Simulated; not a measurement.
# CsGdC: from a guess to a relaxed structure, part 3 of 3

The task: take a trial cell of CsGdC to zero force and stress.

DFT PBE, scalar-relativistic, plane waves, PAW. Earlier steps stand in the parts before.

### Step 4. Final relaxation

The end of the coarse run is made exact in the group found at a tolerance of 0.06 Å and reduced to its primitive cell.

input.yaml

```yaml
crystal:
  lattice:
    - [4.1105706823, 0.0, 0.0]
    - [-2.0552853412, 3.5598586349, 0.0]
    - [0.0, 0.0, 6.457185384]
  atoms:
    - { symbol: Cs, position: [0.6666666667, 0.3333333333, 0.0] }
    - { symbol: Gd, position: [0.0, 0.0, 0.5], spin: 7.44 }
    - { symbol: C, position: [0.3333333333, 0.6666666667, 0.5], spin: -0.36 }
basis:
  ecutwfc: 420
kpoints:
  mp_grid: { grid: [12, 12, 8] }
hamiltonian:
  xc: pbe
scf:
  occupations: { method: gaussian, width: 0.1 }
output:
  forces: true
  stress: true
  eigenvalues: true
  populations: true
magnetization:
  spin_polarized: true
relax:
  adjacent_minimum: "off"
  f_tol: 0.01
  max_steps: 80
  cell: { stress_tol: 0.05 }
```

Started as:

```console
$ dft run input.yaml --threads 1 --pin off --max-ram 2560MiB --backend cpu --events-out ev --progress --plain --runs-dir out
```

What it wrote:

```text
Warning: RAYON_NUM_THREADS=1 ignored (pool sized by the plan → 1); use --threads N
Gd: projections on atomic orbitals take those of the free atom [Kr 4d10] 4f7 5s2 5p6 5d1 6s2, of charge +0.00 (hamiltonian.pseudopotentials.projection_atoms); the dataset's partial waves leave at most 2.5e-4 of an orbital's norm unspanned inside its sphere
Engine: dft, aarch64-unknown-linux-gnu
Pseudopotentials: kind: paw
Pseudopotential: Cs, paw, valence charge 9, recommended cutoff 420 eV (normal), Cs.paw
Pseudopotential: Gd, paw, valence charge 18, recommended cutoff 420 eV (normal), Gd.paw
Pseudopotential: C, paw, valence charge 4, recommended cutoff 420 eV (normal), C.paw
Functional definition: PBE
  parameter kappa = 0.804
  parameter beta = 0.06672455060314922
  exchange = pbe_x(kappa = kappa, mu = beta*pi^2/3)
  correlation = pbe_c(beta = beta)
Crystal: 3 atoms, lattice volume = 94.488 Å³
Basis set: ecut = 420 eV, 1797 PW (Γ), exchange–correlation on 60×60×90 points (8 copies of the dense FFT grid, shifted against one another)
Bands: 24, of which v1, the nominal top of the filled ones, is band 16 counted from 1 (15 counted from 0)
Symmetry: 12 space group operations
Space group: P-6m2 (ITA 187), of the structure as read, at distance tolerance 4.6e-5 Å
Magnetic group: BNS 187.209 (UNI 1439), of the structure as read, at distance tolerance 4.6e-5 Å
k-points: 95 of 1152 (time reversal used)
Non-local potential: Cs, projectors of the file, l = 0: 3, l = 1: 2, l = 2: 2, l = 3: 2
Non-local potential: Gd, projectors of the file, l = 0: 3, l = 1: 2, l = 2: 2, l = 3: 3
Non-local potential: C, projectors of the file, l = 0: 2, l = 1: 2, l = 2: 1
PAW form: soft (Blöchl's): semilocal exchange-correlation on the pseudo side does not see the compensation charge
PAW one-centre angular grid: Cs, 194 points (default); XC on 64 Gauss nodes
PAW one-centre angular grid: Gd, 590 points (default); XC on 64 Gauss nodes
PAW one-centre angular grid: C, 110 points (default); XC on 64 Gauss nodes
Initial density: superposition of atomic densities (chi_scale 0.1, normalization cell, long waves kept (reshape's long-wave potential 0.06 eV rms))
Starting moments: Σ|m| = 7.8 μB on 2 of 3 sites
Initial wavefunctions: pseudopotential atomic-orbital guess
Functional: x = pbe(κ = 0.804, μ = 0.2195149727645171), c = pbe(β = 0.06672455060314922)
SCF iter   1: F=—  HF=-15249.396487 eV  |F-HF|=—  |Δ(HF+E_count)|=         —  Δρ=2.02e-2 (↑1.04e-2 ↓2.02e-2)  dr2=1.09e0  dr2_m=8.08e-2  M=6.836 μB ∫|m|=7.341 μB  β_m=0.30  ethr=3.10e-3  ⟨swp⟩=6.2  Hψ=21177  notcnv=0
Mixer restart at iter 1: flushing history
preconditioner: auto → Kerker (q_TF=auto, 2.266 Å⁻¹)  [metal: Δε(μ)=0.006 eV  Ē_g=7.171 eV  σ=0.100 eV  W_gap=0.04  n_scr=22 (ndim 8)  ℏωp=17.5 eV  f_vac=0.000  D(μ)=4.45/eV (n_scr^D=36)]
spin=Collinear: Kerker preconditioning applied to the charge; magnetization (m = ρ↑ − ρ↓) channel mixes plain (no charge-response kernel on spin).
SCF iter   2: F=—  HF=-15250.686079 eV  |F-HF|=—  |Δ(HF+E_count)|=    1.29e0  Δρ=1.74e-2 (↑9.85e-3 ↓1.74e-2)  dr2=1.00e0  dr2_m=6.39e-2  M=6.798 μB ∫|m|=7.344 μB  β_m=0.65  ethr=3.10e-3  ⟨swp⟩=1.9  Hψ=7035  notcnv=0  defer=157
SCF iter   3: F=—  HF=-15252.044387 eV  |F-HF|=—  |Δ(HF+E_count)|=    1.36e0  Δρ=1.06e-2 (↑6.79e-3 ↓1.06e-2)  dr2=5.21e-1  dr2_m=1.85e-2  M=6.819 μB ∫|m|=7.364 μB  β_m=0.82  ethr=3.10e-3  ⟨swp⟩=2.4  Hψ=7569  notcnv=0  defer=196
SCF iter   4: F=—  HF=-15252.109134 eV  |F-HF|=—  |Δ(HF+E_count)|=   6.47e-2  Δρ=6.70e-3 (↑6.70e-3 ↓2.99e-3)  dr2=6.63e-2  dr2_m=1.14e-2  M=6.830 μB ∫|m|=7.459 μB  β_m=0.68  ethr=1.68e-3  ⟨swp⟩=3.3  Hψ=10599  notcnv=0  defer=250
SCF iter   5: F=—  HF=-15252.056953 eV  |F-HF|=—  |Δ(HF+E_count)|=         —  Δρ=3.66e-3 (↑2.67e-3 ↓3.66e-3)  dr2=9.29e-3  dr2_m=7.69e-3  M=6.821 μB ∫|m|=7.582 μB  β_m=0.68  ethr=2.14e-4  ⟨swp⟩=2.5  Hψ=10067  notcnv=0  defer=270
Mixer restart at iter 5: flushing history
SCF iter   6: F=—  HF=-15252.068620 eV  |F-HF|=—  |Δ(HF+E_count)|=   1.17e-2  Δρ=2.20e-3 (↑1.70e-3 ↓2.20e-3)  dr2=3.33e-3  dr2_m=2.70e-3  M=6.842 μB ∫|m|=7.664 μB  β_m=0.84  ethr=3.00e-5  ⟨swp⟩=2.0  Hψ=6862  notcnv=0  defer=270
SCF iter   7: F=—  HF=-15252.076661 eV  |F-HF|=—  |Δ(HF+E_count)|=   8.04e-3  Δρ=1.49e-3 (↑1.49e-3 ↓7.11e-4)  dr2=1.23e-3  dr2_m=9.49e-4  M=6.878 μB ∫|m|=7.755 μB  β_m=0.79  ethr=1.07e-5  ⟨swp⟩=2.0  Hψ=8427  notcnv=0  defer=270
SCF iter   8: F=—  HF=-15252.078089 eV  |F-HF|=—  |Δ(HF+E_count)|=   1.43e-3  Δρ=7.86e-4 (↑7.86e-4 ↓4.68e-4)  dr2=1.73e-3  dr2_m=2.31e-4  M=6.897 μB ∫|m|=7.819 μB  β_m=0.90  ethr=3.96e-6  ⟨swp⟩=2.0  Hψ=8978  notcnv=0  defer=268
SCF iter   9: F=—  HF=-15252.078442 eV  |F-HF|=—  |Δ(HF+E_count)|=   3.53e-4  Δρ=4.59e-4 (↑4.59e-4 ↓3.39e-4)  dr2=8.12e-4  dr2_m=8.45e-5  M=6.904 μB ∫|m|=7.836 μB  β_m=0.95  ethr=3.96e-6  ⟨swp⟩=2.4  Hψ=6522  notcnv=0  defer=268
SCF iter  10: F=—  HF=-15252.078505 eV  |F-HF|=—  |Δ(HF+E_count)|=   6.29e-5  Δρ=7.30e-5 (↑6.00e-5 ↓7.30e-5)  dr2=2.29e-5  dr2_m=1.53e-6  M=6.908 μB ∫|m|=7.854 μB  β_m=0.97  ethr=2.62e-6  ⟨swp⟩=2.0  Hψ=6595  notcnv=0  defer=268
SCF iter  11: F=—  HF=-15252.078497 eV  |F-HF|=—  |Δ(HF+E_count)|=   7.82e-6  Δρ=2.17e-5 (↑2.17e-5 ↓1.52e-5)  dr2=1.97e-6  dr2_m=4.79e-8  M=6.907 μB ∫|m|=7.850 μB  β_m=0.99  ethr=7.38e-8  ⟨swp⟩=2.0  Hψ=7197  notcnv=0  defer=268
SCF iter  12: F=—  HF=-15252.078498 eV  |F-HF|=—  |Δ(HF+E_count)|=   6.64e-7  Δρ=1.04e-5 (↑1.04e-5 ↓5.85e-6)  dr2=4.38e-7  dr2_m=1.56e-8  M=6.907 μB ∫|m|=7.849 μB  β_m=0.99  ethr=6.36e-9  ⟨swp⟩=2.3  Hψ=6543  notcnv=0  defer=268
SCF iter  13: F=—  HF=-15252.078498 eV  |F-HF|=—  |Δ(HF+E_count)|=   2.13e-7  Δρ=2.17e-6 (↑2.17e-6 ↓1.68e-6)  dr2=1.64e-8  dr2_m=7.45e-10  M=6.907 μB ∫|m|=7.850 μB  β_m=1.00  ethr=1.41e-9  ⟨swp⟩=2.1  Hψ=6885  notcnv=0  defer=268
SCF iter  14: F=-15252.078498 eV  HF=-15252.078498 eV  |F-HF|=3.91e-10  |Δ(HF+E_count)|=   1.05e-8  Δρ=6.59e-7 (↑6.59e-7 ↓4.22e-7)  dr2=5.53e-10  dr2_m=1.53e-10  M=6.907 μB ∫|m|=7.850 μB  ethr=5.28e-11  ⟨swp⟩=6.1  Hψ=17554  notcnv=0
SCF 1 converged in 14 iterations: F = -15252.078498 eV  dr2 = 5.53e-10
relax step   1: F+E_penalty+E_count = -15252.07849786 eV  Δ(F+E_penalty+E_count) = +0.000e0 eV  max|allowed force component| = 9.792e-17 eV/Å  Δτ_max = 0.0000 Å  P = +0.002 GPa  Ω = 94.488 Å³  (14 SCF iters, dr2 threshold 1.00e-7 eV, accepted)
[... 15 lines left out ...]
relax step   2: F+E_penalty+E_count = -15252.07902972 eV  Δ(F+E_penalty+E_count) = -5.319e-4 eV  max|allowed force component| = 1.114e-16 eV/Å  Δτ_max = 0.0000 Å  P = +0.082 GPa  Ω = 94.574 Å³  energy of the carried Pulay correction = -2.732e-5 eV  (6 SCF iters, dr2 threshold 1.60e-7 eV, accepted)
[... 13 lines left out ...]
relax step   3: F+E_penalty+E_count = -15252.07930095 eV  Δ(F+E_penalty+E_count) = -2.712e-4 eV  max|allowed force component| = 1.114e-16 eV/Å  Δτ_max = 0.0000 Å  P = +0.032 GPa  Ω = 95.291 Å³  energy of the carried Pulay correction = -2.867e-4 eV  (8 SCF iters, dr2 threshold 9.40e-8 eV, accepted)
[... 14 lines left out ...]
relax step   4: F+E_penalty+E_count = -15252.07962399 eV  Δ(F+E_penalty+E_count) = -3.230e-4 eV  max|allowed force component| = 1.241e-16 eV/Å  Δτ_max = 0.0000 Å  P = +0.037 GPa  Ω = 95.291 Å³  stress off target by 3.79e-2 GPa  SCF on the basis re-selected at this cell (its energy is not comparable with the rows above)  (9 SCF iters)
basis re-selected at this cell: Δ(F+E_penalty+E_count) = -3.230e-4 eV, ΔP = +0.005 GPa vs the last step (what re-selecting the basis moved, of the pressure what is left beyond the Pulay correction that the steps carried, after the strain that the cell walked since its last selection, with what the two solves' SCF thresholds leave and, on support functions, any second-order correction that the steps lacked; it is no measure of the basis error at this ecutwfc). This SCF's stress stands 3.79e-2 GPa from its target on what of the cell is left free (relax.cell.stress_tol is 5.00e-2 GPa) and its largest allowed force component is 1.24e-16 eV/Å (relax.f_tol is 1.00e-2 eV/Å): within both
SCF converged after 9 iterations
Magnetization: 6.9044 μB (18.9522 up, 12.0478 down)
Absolute magnetization: 7.8620 μB (∫|ρ↑−ρ↓|, with the PAW one-centre terms)
Spin contamination: 0.4263 ħ² per cell (⟨S²⟩ above its minimum at these occupations)
Per-site moments (μB) at R_I (Å): [(0.12228242458216898, 1.6649007069582102), (6.758322565373549, 0.9771981192427847), (-0.3946134564774428, 0.9771981192427847)]
Free energy (F): -15252.079624 eV
Harris-Foulkes:  -15252.079624 eV  (|F-HF|=1.46e-11)
Internal energy: -15252.065928 eV  (E = F + TS)
E sigma→0 (E₀):  -15252.072776 eV
Entropy (-TS):   -0.013696 eV (-4.565 meV/atom)
Fermi energy:    8.317515 eV
--- Per-component energies (eV) ---
  E_band       = -110.266888
  E_kinetic    = 629.430657
  E_local      = -3251.328852  (includes V_loc(G=0)·N_el)
  E_nonlocal   = 347.874951
  E_hartree    = 1366.027664
  E_xc         = -454.506077
  E_vxc        = -437.450022  (∫ρ·V_xc dr)
  E_paw        = -11614.975874  (= ΣΔE_a)
  E_vpaw       = -130.848947  (= ΣTr[D̂ρ^β])
  E_aug_tail   = 0.000003  (compensation charges beyond the density's cutoff)
  E_ewald      = -2274.588399
  E_smearing   = -0.013696  (= −TS)
  E_closure    = -0.000000  (closes the sum)
  Σ components = -15252.079624   (vs F -15252.079624, Δ=0.00e0)
--- Forces (eV/Å), atoms counted from 1 ---
  atom   1  Cs    -0.00000000     0.00000000     0.00000000
  atom   2  Gd    -0.00000000    -0.00000000     0.00000000
  atom   3  C      0.00000000     0.00000000    -0.00000000
  max |Σ_I F_I| component: 7.40e-17 eV/Å
--- Stress (GPa, compression-positive) ---
        0.036583       0.000000       0.000000
        0.000000       0.036583       0.000000
       -0.000000       0.000000       0.037900
  P = ⅓ Tr σ = 0.0370 GPa (0.370 kbar)
--- Band table (eV; the first three rows and the last of 190) ---
  k-point 0 ↑: bands = ["-35.9619", "-15.2550", "-13.7347", "-13.2726", "-13.2726", "-2.0831", "-1.5318", "-1.5318", "-0.3104", "4.4483", "4.5262", "4.5262", "4.5792", "4.5792", "4.7005", "4.7579", "6.7772", "6.9076", "6.9076", "7.9953", "9.9760", "11.3136", "11.3136", "11.5912"]
  k-point 1 ↑: bands = ["-35.9619", "-15.2563", "-13.7326", "-13.2726", "-13.2726", "-2.1084", "-1.5318", "-1.5318", "-0.2770", "4.4474", "4.5260", "4.5260", "4.5795", "4.5795", "4.7038", "4.7579", "6.7379", "6.9045", "6.9045", "8.0791", "9.9478", "11.1349", "11.1349", "11.8252"]
  k-point 2 ↑: bands = ["-35.9619", "-15.2594", "-13.7276", "-13.2726", "-13.2726", "-2.1661", "-1.5319", "-1.5319", "-0.1998", "4.4453", "4.5256", "4.5256", "4.5800", "4.5800", "4.7121", "4.7579", "6.6502", "6.8970", "6.8970", "8.3109", "9.8075", "10.9277", "10.9277", "12.1166"]
  k-point 94 ↓: bands = ["-32.9116", "-15.0403", "-11.4663", "-11.3731", "-11.2492", "-2.3549", "-2.3525", "-1.7532", "0.4707", "6.7813", "6.9964", "8.2778", "9.2625", "9.4863", "9.5092", "9.6559", "9.8271", "9.8311", "9.8550", "9.9608", "10.2710", "10.8954", "10.9693", "11.0483"]
--- Relaxed structure (3 steps of the walk, 3 accepted, 1 SCFs on fresh bases) ---
  F+E_penalty+E_count = -15252.07962399 eV   max|allowed force component| = 1.241e-16 eV/Å   (the final SCF, on the basis selected at the relaxed cell)
  cell:  # Å, volume = 95.2906 Å³
    - [4.103167979610312, 2.8815456581412335e-11, 5.5188483284658424e-30]
    - [-2.051583989830111, 3.5534477063229915, 6.805915577607547e-19]
    - [-2.730387989169538e-34, 1.2345169597930975e-18, 6.535531332795456]
  atoms:
    - { symbol: Cs, position: [0.6666666666666667, 0.3333333333333333, 3.550933334963966e-34] }
    - { symbol: Gd, position: [-6.138901697734314e-34, -4.574083617919685e-34, 0.5] }
    - { symbol: C, position: [0.33333333333333337, 0.6666666666666666, 0.5] }
--- Löwdin populations: 3 sites ---
  site symbol       q [e]    m [muB]
     0     Cs      8.3112     0.0954
     1     Gd     17.7218     7.2671
     2      C      4.7645    -0.5372
  spilling = 0.006532 (of n_electrons = 31.000000)
```

Wall time 3.1 min (1 thread of Arm Neoverse V2, shared host); peak memory 0.59 GiB.

Relaxation path:

| step | E - E(step 1) (eV/cell) | largest force component (eV/Å) | pressure (GPa) | volume (Å³) |
| --- | --- | --- | --- | --- |
| 1 | 0.0000 | 0.0000 | 0.00 | 94.49 |
| 2 | -0.0005 | 0.0000 | 0.08 | 94.57 |
| 3 | -0.0008 | 0.0000 | 0.03 | 95.29 |
| 4 | -0.0011 | 0.0000 | 0.04 | 95.29 |

Step 1 is the start. Step 4 repeats the geometry before it on a plane-wave basis chosen anew for that cell, so its energy need not be comparable with the rows above.

|  | before | after | change |
| --- | --- | --- | --- |
| a (Å) | 4.111 | 4.103 | -0.2 % |
| b (Å) | 4.111 | 4.103 | -0.2 % |
| c (Å) | 6.457 | 6.536 | +1.2 % |
| volume (Å³/atom) | 31.50 | 31.76 | +0.8 % |
| shortest distance (Å) | 2.373 | 2.369 | -0.2 % |
| space group (0.01 Å) | P-6m2 | P-6m2 | same |

The run keeps the 12 symmetry operations of the start, so it could not have lowered the symmetry.

Site by site:

```
atom  moment in the atom's sphere (μB)  Löwdin electrons
 Cs1                              0.12              8.31
 Gd2                              6.76             17.72
  C3                             -0.39              4.76
```

The Löwdin counts miss 0.20 of the 31 electrons, which the atomic orbitals do not span, so they are no charges.

### Step 5. Summary of results

This closing draws on all 3 parts. Changes of volume or cell count from the first structure of part 1.

```
                              quantity                                                                       value
symmetry at the end (tolerance 0.05 Å)                                                 space group P-6m2 (No. 187)
                     conventional cell  a = 4.103 Å, b = 4.103 Å, c = 6.536 Å, α = 90.00°, β = 90.00°, γ = 120.00°
                                volume                                                               31.76 Å³/atom
              energy over the elements                                                               +0.62 eV/atom
                       gap on the mesh                                                                none (metal)
                          total moment                                                                6.90 μB/cell
```

The space group P-6m2 (No. 187) is kept, and the volume per atom shrinks by 16.0 % from the first guess. The formation energy is positive, so the separate elements lie lower. No finished test with a distortion of lower symmetry is shown, so the end may be a saddle point. Spin-orbit coupling is left out for Gd. The open f shell has no Hubbard U here, which places its levels poorly. Other magnetic orders were not searched.
